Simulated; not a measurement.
# SrMn2As2 (P-3m1): probes of nuclei, edges and cores, part 2 of 2

Aim: for SrMn2As2 (P-3m1) in the cell below, make these runs: field gradients and densities at the nuclei; the cell as listed in the source, atoms relaxed.

DFT PBE, scalar-relativistic, plane waves, PAW. The steps go on from the part before.

## (3) The cell as listed in the source

File input.yaml:

```yaml
crystal:
  lattice:
    - [4.0763099881, 0.0, 0.0]
    - [-2.0381549941, 3.5301880034, 0.0]
    - [0.0, 0.0, 7.351467]
  atoms:
    - { symbol: Sr, position: [0.0, 0.0, 1.5051e-06] }
    - { symbol: Mn, position: [0.6666666667, 0.3333333333, 0.3888446969], spin: 3.92 }
    - { symbol: Mn, position: [0.3333333333, 0.6666666667, 0.6111544779], spin: -3.92 }
    - { symbol: As, position: [0.6666666667, 0.3333333333, 0.7241606931] }
    - { symbol: As, position: [0.3333333333, 0.6666666667, 0.2758386271] }
basis:
  ecutwfc: 420
  ecutrho_ratio: 4
kpoints:
  mp_grid: { grid: [12, 12, 6] }
hamiltonian:
  xc: pbe
  pseudopotentials: { kind: paw, frozen_core: stored }
scf:
  occupations: { method: gaussian, width: 0.05 }
output:
  forces: true
  stress: true
  eigenvalues: true
  populations: true
  efg:
    contact_densities: true
    quadrupole_moments_barn: { Mn: 0.33, Sr: 0.305, As: 0.311 }
magnetization:
  spin_polarized: true
relax:
  f_tol: 0.01
  max_steps: 40
```

The run is started by

```console
$ dft run input.yaml --threads 1 --pin off --max-ram 2560MiB --backend cpu --events-out ev --progress --plain --runs-dir out
```

Log:

```text
Warning: output.stress: scf.convergence.dr2_threshold = 1e-7 eV (the SCF's general default) is looser than the 5e-10 eV advised for a printed stress (1e-10 eV for each atom of the cell: 5). What an SCF threshold leaves in a stress goes as its square root, and in the free energy as the threshold itself, and one threshold admits the most on a small cell: of the crystals measured, under no hybrid functional and no lock of the moments, on runs that ended without the residual-converged pass, on stresses that held no estimate of that error, the worst erred by over 100 MPa in a component at 1e-7 eV an atom and by under 5 at 1e-10. Every solve of this run answers to scf.convergence.dr2_threshold, and the tensor of one is reported: a single SCF on the reported geometry and on this run's grids (its basis.xc_grid and basis.ecutrho_ratio typed), with scf.convergence.dr2_threshold at 5e-10 eV or tighter, prints it and tightens no other solve. Else set scf.convergence.dr2_threshold to 5e-10 eV or tighter. The threshold is an SCF's pass mark: one that does not reach it within its budget of iterations ends unconverged, or closes short of it on a stop that the run arms, and scf.convergence.dr2_threshold's page says what that costs each kind of run
Warning: RAYON_NUM_THREADS=1 ignored (pool sized by the plan → 1); use --threads N
Sr: output.efg is read without spin–orbit coupling, which moves field gradients at and beside such atoms by some per cent and up to a factor of two; PAW files take it under magnetization.noncollinear and magnetization.spin_orbit
Engine: dft, x86_64-unknown-linux-gnu
Pseudopotentials: kind: paw
Pseudopotential: Sr, paw, valence charge 10, recommended cutoff 420 eV (normal), Sr.paw
Pseudopotential: Mn, paw, valence charge 15, recommended cutoff 420 eV (normal), Mn.paw
Pseudopotential: As, paw, valence charge 15, recommended cutoff 420 eV (normal), As.paw
Functional definition: PBE
  parameter kappa = 0.804
  parameter beta = 0.06672455060314922
  exchange = pbe_x(kappa = kappa, mu = beta*pi^2/3)
  correlation = pbe_c(beta = beta)
Crystal: 5 atoms, lattice volume = 105.789 Å³
Basis set: ecut = 420 eV, 2053 PW (Γ), exchange–correlation on 60×60×100 points (8 copies of the dense FFT grid, shifted against one another)
Bands: 47, of which v1, the nominal top of the filled ones, is band 35 counted from 1 (34 counted from 0)
Symmetry: 6 space group operations
Space group: P3m1 (ITA 156), of the structure as read, at distance tolerance 4.7e-5 Å
Magnetic group: BNS 164.87 (UNI 1317), of the structure as read, at distance tolerance 4.7e-5 Å
k-points: 100 of 864 (time reversal used)
Non-local potential: Sr, projectors of the file, l = 0: 3, l = 1: 2, l = 2: 2
Non-local potential: Mn, projectors of the file, l = 0: 3, l = 1: 2, l = 2: 3, l = 3: 1
Non-local potential: As, projectors of the file, l = 0: 2, l = 1: 2, l = 2: 3, l = 3: 1
PAW form: soft (Blöchl's): semilocal exchange-correlation on the pseudo side does not see the compensation charge
PAW one-centre angular grid: Sr, 110 points (default); XC on 64 Gauss nodes
PAW one-centre angular grid: Mn, 590 points (default); XC on 64 Gauss nodes
PAW one-centre angular grid: As, 590 points (default); XC on 64 Gauss nodes
Initial density: superposition of atomic densities (chi_scale 0.1, normalization cell, long waves kept (reshape's long-wave potential 0.11 eV rms))
Starting moments: Σ|m| = 7.84 μB on 2 of 5 sites
Starting magnetic order: antiferromagnet; an inversion exchanges its spin sublattices: spin-degenerate at every k-point
Initial wavefunctions: pseudopotential atomic-orbital guess
Functional: x = pbe(κ = 0.804, μ = 0.2195149727645171), c = pbe(β = 0.06672455060314922)
SCF iter   1: F=—  HF=-21056.736994 eV  |F-HF|=—  |Δ(HF+E_count)|=         —  Δρ=2.26e-2 (↑2.26e-2 ↓2.26e-2)  dr2=4.39e0  dr2_m=7.23e-2  M=-0.000 μB ∫|m|=8.019 μB  β_m=0.30  ethr=3.10e-3  ⟨swp⟩=7.2  Hψ=41742  notcnv=0  defer=29
Mixer restart at iter 1: flushing history
preconditioner: auto → Kerker (q_TF=auto, 2.547 Å⁻¹)  [metal: Δε(μ)=0.004 eV  Ē_g=9.682 eV  σ=0.050 eV  W_gap=0.05  n_scr=34 (ndim 8)  ℏωp=20.4 eV  f_vac=0.000  D(μ)=2.99/eV (n_scr^D=22)]
spin=Collinear: Kerker preconditioning applied to the charge; magnetization (m = ρ↑ − ρ↓) channel mixes plain (no charge-response kernel on spin).
SCF iter   2: F=—  HF=-21056.799914 eV  |F-HF|=—  |Δ(HF+E_count)|=   6.29e-2  Δρ=1.65e-2 (↑1.65e-2 ↓1.65e-2)  dr2=2.71e0  dr2_m=2.78e-2  M=-0.000 μB ∫|m|=8.009 μB  β_m=0.65  ethr=3.10e-3  ⟨swp⟩=2.0  Hψ=12106  notcnv=0  defer=1256
SCF iter   3: F=—  HF=-21056.918211 eV  |F-HF|=—  |Δ(HF+E_count)|=   1.18e-1  Δρ=6.06e-3 (↑6.06e-3 ↓6.06e-3)  dr2=1.98e-1  dr2_m=6.23e-3  M=-0.000 μB ∫|m|=7.956 μB  β_m=0.67  ethr=3.10e-3  ⟨swp⟩=2.4  Hψ=13757  notcnv=0  defer=1258
SCF iter   4: F=—  HF=-21056.917619 eV  |F-HF|=—  |Δ(HF+E_count)|=         —  Δρ=6.69e-3 (↑6.69e-3 ↓6.68e-3)  dr2=4.58e-2  dr2_m=3.17e-2  M=-0.000 μB ∫|m|=7.827 μB  β_m=0.67  ethr=2.83e-4  ⟨swp⟩=4.1  Hψ=19798  notcnv=0  defer=1224
Mixer restart at iter 4: flushing history
SCF iter   5: F=—  HF=-21056.908948 eV  |F-HF|=—  |Δ(HF+E_count)|=   8.67e-3  Δρ=2.02e-3 (↑2.02e-3 ↓2.02e-3)  dr2=2.61e-2  dr2_m=1.00e-3  M=-0.000 μB ∫|m|=7.843 μB  β_m=0.73  ethr=6.54e-5  ⟨swp⟩=2.1  Hψ=17403  notcnv=0  defer=1186
SCF iter   6: F=—  HF=-21056.907046 eV  |F-HF|=—  |Δ(HF+E_count)|=   1.90e-3  Δρ=2.16e-3 (↑2.16e-3 ↓2.16e-3)  dr2=1.21e-2  dr2_m=1.54e-3  M=-0.000 μB ∫|m|=7.829 μB  β_m=0.81  ethr=3.72e-5  ⟨swp⟩=2.0  Hψ=12552  notcnv=0  defer=1186
SCF iter   7: F=—  HF=-21056.907037 eV  |F-HF|=—  |Δ(HF+E_count)|=   9.62e-6  Δρ=6.07e-4 (↑6.07e-4 ↓6.05e-4)  dr2=2.33e-3  dr2_m=1.71e-4  M=-0.000 μB ∫|m|=7.845 μB  β_m=0.90  ethr=1.72e-5  ⟨swp⟩=2.0  Hψ=17053  notcnv=0  defer=1186
SCF iter   8: F=—  HF=-21056.907350 eV  |F-HF|=—  |Δ(HF+E_count)|=   3.13e-4  Δρ=2.95e-4 (↑2.95e-4 ↓2.84e-4)  dr2=3.05e-4  dr2_m=4.96e-5  M=-0.000 μB ∫|m|=7.848 μB  β_m=0.86  ethr=3.33e-6  ⟨swp⟩=2.0  Hψ=11990  notcnv=0  defer=1186
SCF iter   9: F=—  HF=-21056.907366 eV  |F-HF|=—  |Δ(HF+E_count)|=   1.59e-5  Δρ=1.23e-4 (↑1.23e-4 ↓1.23e-4)  dr2=8.89e-5  dr2_m=1.09e-6  M=-0.000 μB ∫|m|=7.847 μB  β_m=0.79  ethr=4.36e-7  ⟨swp⟩=2.0  Hψ=14560  notcnv=0  defer=1186
SCF iter  10: F=—  HF=-21056.907363 eV  |F-HF|=—  |Δ(HF+E_count)|=   3.21e-6  Δρ=3.58e-5 (↑3.07e-5 ↓3.58e-5)  dr2=1.06e-5  dr2_m=1.24e-7  M=0.000 μB ∫|m|=7.844 μB  β_m=0.89  ethr=1.27e-7  ⟨swp⟩=2.0  Hψ=14593  notcnv=0  defer=1186
SCF iter  11: F=—  HF=-21056.907364 eV  |F-HF|=—  |Δ(HF+E_count)|=   1.55e-6  Δρ=4.63e-5 (↑2.62e-5 ↓4.63e-5)  dr2=5.58e-6  dr2_m=1.37e-7  M=0.000 μB ∫|m|=7.844 μB  β_m=0.80  ethr=1.51e-8  ⟨swp⟩=2.0  Hψ=11594  notcnv=0  defer=1186
SCF iter  12: F=—  HF=-21056.907364 eV  |F-HF|=—  |Δ(HF+E_count)|=   2.72e-7  Δρ=2.48e-5 (↑2.48e-5 ↓1.41e-5)  dr2=1.83e-6  dr2_m=3.49e-8  M=0.000 μB ∫|m|=7.844 μB  β_m=0.82  ethr=7.98e-9  ⟨swp⟩=2.0  Hψ=15695  notcnv=0  defer=1186
SCF iter  13: F=-21056.907364 eV  HF=-21056.907364 eV  |F-HF|=4.64e-7  |Δ(HF+E_count)|=   5.44e-8  Δρ=9.96e-6 (↑9.96e-6 ↓8.81e-6)  dr2=5.78e-7  dr2_m=3.74e-9  M=-0.000 μB ∫|m|=7.844 μB  ethr=2.61e-9  ⟨swp⟩=9.9  Hψ=41015  notcnv=0
SCF 1 converged in 13 iterations: F = -21056.907364 eV  dr2 = 5.78e-7
relax step   1: F+E_penalty+E_count = -21056.90736350 eV  Δ(F+E_penalty+E_count) = +0.000e0 eV  max|allowed force component| = 3.587e-1 eV/Å  Δτ_max = 0.0000 Å  (13 SCF iters, dr2 threshold 2.50e-6 eV, accepted)
[... 14 lines left out ...]
relax step   2: F+E_penalty+E_count = -21056.92151134 eV  Δ(F+E_penalty+E_count) = -1.415e-2 eV  max|allowed force component| = 1.405e-1 eV/Å  Δτ_max = 0.0257 Å  (7 SCF iters, dr2 threshold 8.04e-6 eV, accepted)
[... 10 lines left out ...]
relax step   3: F+E_penalty+E_count = -21056.92398675 eV  Δ(F+E_penalty+E_count) = -2.475e-3 eV  max|allowed force component| = 4.309e-3 eV/Å  Δτ_max = 0.0186 Å  (7 SCF iters, dr2 threshold 1.23e-6 eV, accepted)
[... 8 lines left out ...]
relax step   4: F+E_penalty+E_count = -21056.92398727 eV  Δ(F+E_penalty+E_count) = -5.216e-7 eV  max|allowed force component| = 4.082e-3 eV/Å  Δτ_max = 0.0000 Å  (4 SCF iters, accepted)
SCF converged after 4 iterations
Magnetization: 0.0000 μB (35.0000 up, 35.0000 down)
Absolute magnetization: 7.7446 μB (∫|ρ↑−ρ↓|, with the PAW one-centre terms)
Spin contamination: 3.7472 ħ² per cell (⟨S²⟩ above its minimum at these occupations)
Per-site moments (μB) at R_I (Å): [(1.7109914535022177e-6, 1.2821421546064273), (3.343711407689455, 0.9974723713818118), (-3.343681891892079, 0.9974792989329777), (0.011426916412330604, 0.9974723713818118), (-0.011432138471768829, 0.9974792989329777)]
Free energy (F): -21056.923987 eV
Harris-Foulkes:  -21056.923987 eV  (|F-HF|=5.90e-9)
Internal energy: -21056.921379 eV  (E = F + TS)
E sigma→0 (E₀):  -21056.922683 eV
Entropy (-TS):   -0.002608 eV (-0.522 meV/atom)
Fermi energy:    11.196241 eV
--- Per-component energies (eV) ---
  E_band       = -1098.872370
  E_kinetic    = 1061.340574
  E_local      = -9971.393760  (includes V_loc(G=0)·N_el)
  E_nonlocal   = -644.927140
  E_hartree    = 4626.768031
  E_xc         = -559.219580
  E_vxc        = -611.794144  (∫ρ·V_xc dr)
  E_paw        = -8972.905402  (= ΣΔE_a)
  E_vpaw       = -185.630568  (= ΣTr[D̂ρ^β])
  E_aug_tail   = -0.000002  (compensation charges beyond the density's cutoff)
  E_ewald      = -6596.584101
  E_smearing   = -0.002608  (= −TS)
  E_closure    = -0.000000  (closes the sum)
  Σ components = -21056.923987   (vs F -21056.923987, Δ=0.00e0)
--- Forces (eV/Å), atoms counted from 1 ---
  atom   1  Sr     0.00000000    -0.00000000     0.00038211
  atom   2  Mn     0.00000000     0.00000000    -0.00408169
  atom   3  Mn     0.00000000    -0.00000000     0.00379979
  atom   4  As     0.00000000     0.00000000     0.00115697
  atom   5  As    -0.00000000    -0.00000000    -0.00125744
  max |Σ_I F_I| component: 2.60e-7 eV/Å
--- Stress (GPa, compression-positive) ---
        4.288100       0.000000      -0.000000
       -0.000000       4.288100       0.000000
       -0.000000       0.000000       1.053874
  P = ⅓ Tr σ = 3.2100 GPa (32.100 kbar)
--- PAW observables at the nuclei: V_zz in 10²¹ V/m², potentials from the cell's mean, atoms counted from 1 ---
  atom   1  Sr V_zz =    -2.106924   η = 0.0000   by run symmetry: allowed   C_q = -15.5383 MHz
            electrostatic potential = -5510.809395 V   contact ρ = 401067.558531 e/Å³   contact ρ_s (e/Å³): all electrons +0.000131, valence +0.000130
  atom   2  Mn V_zz =    -1.935080   η = 0.0000   by run symmetry: allowed   C_q = -15.4407 MHz
            electrostatic potential = -3030.252950 V   contact ρ = 87791.430228 e/Å³   contact ρ_s (e/Å³): all electrons -0.294166, valence +6.827069
  atom   3  Mn V_zz =    -1.935245   η = 0.0000   by run symmetry: allowed   C_q = -15.4420 MHz
            electrostatic potential = -3030.253009 V   contact ρ = 87791.430038 e/Å³   contact ρ_s (e/Å³): all electrons +0.294198, valence -6.826949
  atom   4  As V_zz =    -2.046421   η = 0.0000   by run symmetry: allowed   C_q = -15.3890 MHz
            electrostatic potential = -4517.111703 V   contact ρ = 235488.100203 e/Å³   contact ρ_s (e/Å³): all electrons -0.608954, valence -0.617540
  atom   5  As V_zz =    -2.046101   η = 0.0000   by run symmetry: allowed   C_q = -15.3866 MHz
            electrostatic potential = -4517.111725 V   contact ρ = 235488.101062 e/Å³   contact ρ_s (e/Å³): all electrons +0.608934, valence +0.617530
--- Band table (eV; the first three rows and the last of 200) ---
  k-point 0 ↑: bands = ["-70.0315", "-66.2955", "-38.8571", "-38.8571", "-38.6419", "-35.1705", "-35.0966", "-35.0966", "-24.2556", "-24.0474", "-24.0474", "-24.0407", "-24.0395", "-24.0395", "-24.0296", "-24.0274", "-24.0274", "-24.0259", "-24.0259", "-6.4284", "-6.2262", "-6.2262", "-0.8164", "0.2783", "6.1557", "7.3247", "7.3247", "7.5402", "8.0861", "8.0861", "9.3678", "9.3678", "10.5236", "11.3903", "11.3903", "12.2336", "12.2336", "12.3979", "13.1231", "13.8492", "13.8492", "13.8998", "14.7451", "14.7451", "15.1524", "15.5040", "15.5040"]
[... 3 lines left out ...]
--- Relaxed structure (4 steps of the walk, 4 accepted, 0 SCFs on fresh bases) ---
  F+E_penalty+E_count = -21056.92398727 eV   max|allowed force component| = 4.082e-3 eV/Å
  atoms:
    - { symbol: Sr, position: [-4.959511900463403e-22, 1.5050415160728826e-32, -8.645738741739838e-6] }
    - { symbol: Mn, position: [0.6666666666666666, 0.3333333333333333, 0.39488002731522837] }
    - { symbol: Mn, position: [0.3333333333333333, 0.6666666666666666, 0.6051254378294584] }
    - { symbol: As, position: [0.6666666666666666, 0.3333333333333333, 0.7238095919468159] }
    - { symbol: As, position: [0.3333333333333333, 0.6666666666666666, 0.2761935887472391] }
--- Löwdin populations: 5 sites ---
  site symbol       q [e]    m [muB]
     0     Sr      8.4226     0.0000
     1     Mn     14.2898     3.6923
     2     Mn     14.2898    -3.6922
     3     As     16.1459    -0.0131
     4     As     16.1459     0.0131
  spilling = 0.010087 (of n_electrons = 70.000000)
```

Wall time 4.8 min (1 thread of Intel Xeon Platinum 8488C (Sapphire Rapids), shared host); peak memory 0.95 GiB.

How the relaxation went:

| step | energy from step 1 (meV/atom) | largest force component (eV/Å) |
| --- | --- | --- |
| 1 | 0.0 | 0.359 |
| 2 | -2.8 | 0.140 |
| 3 | -3.3 | 0.004 |
| 4 | -3.3 | 0.004 |

Step 1 is the start. The run keeps the 6 symmetry operations that it found, so it can't reach a distortion that breaks them.

Read off: volume 21.158 Å³/atom, pressure 3.21 GPa, a metal on this mesh, moments in the atoms' spheres Mn 3.34, -3.34 μB.

| site | Vzz (10²¹ V/m²) | η | isotope | CQ (MHz) |
| --- | --- | --- | --- | --- |
| Sr1 | -2.107 | 0.00 | 87Sr | -15.54 |
| Mn2 | -1.935 | 0.00 | 55Mn | -15.44 |
| Mn3 | -1.935 | 0.00 | 55Mn | -15.44 |
| As4 | -2.046 | 0.00 | 75As | -15.39 |
| As5 | -2.046 | 0.00 | 75As | -15.39 |

## (4) Results

The summary covers parts 1 to 2.

| quantity | value |
| --- | --- |
| largest field gradient | -2.58 × 10²¹ V/m² at As5 |
| largest field gradient (listed cell) | -2.11 × 10²¹ V/m² at Sr1 |
| pressure at the listed cell | 3.2 GPa |

At the listed cell this level shows 3.2 GPa: it wants a larger volume, 22.52 against 21.16 Å³/atom.
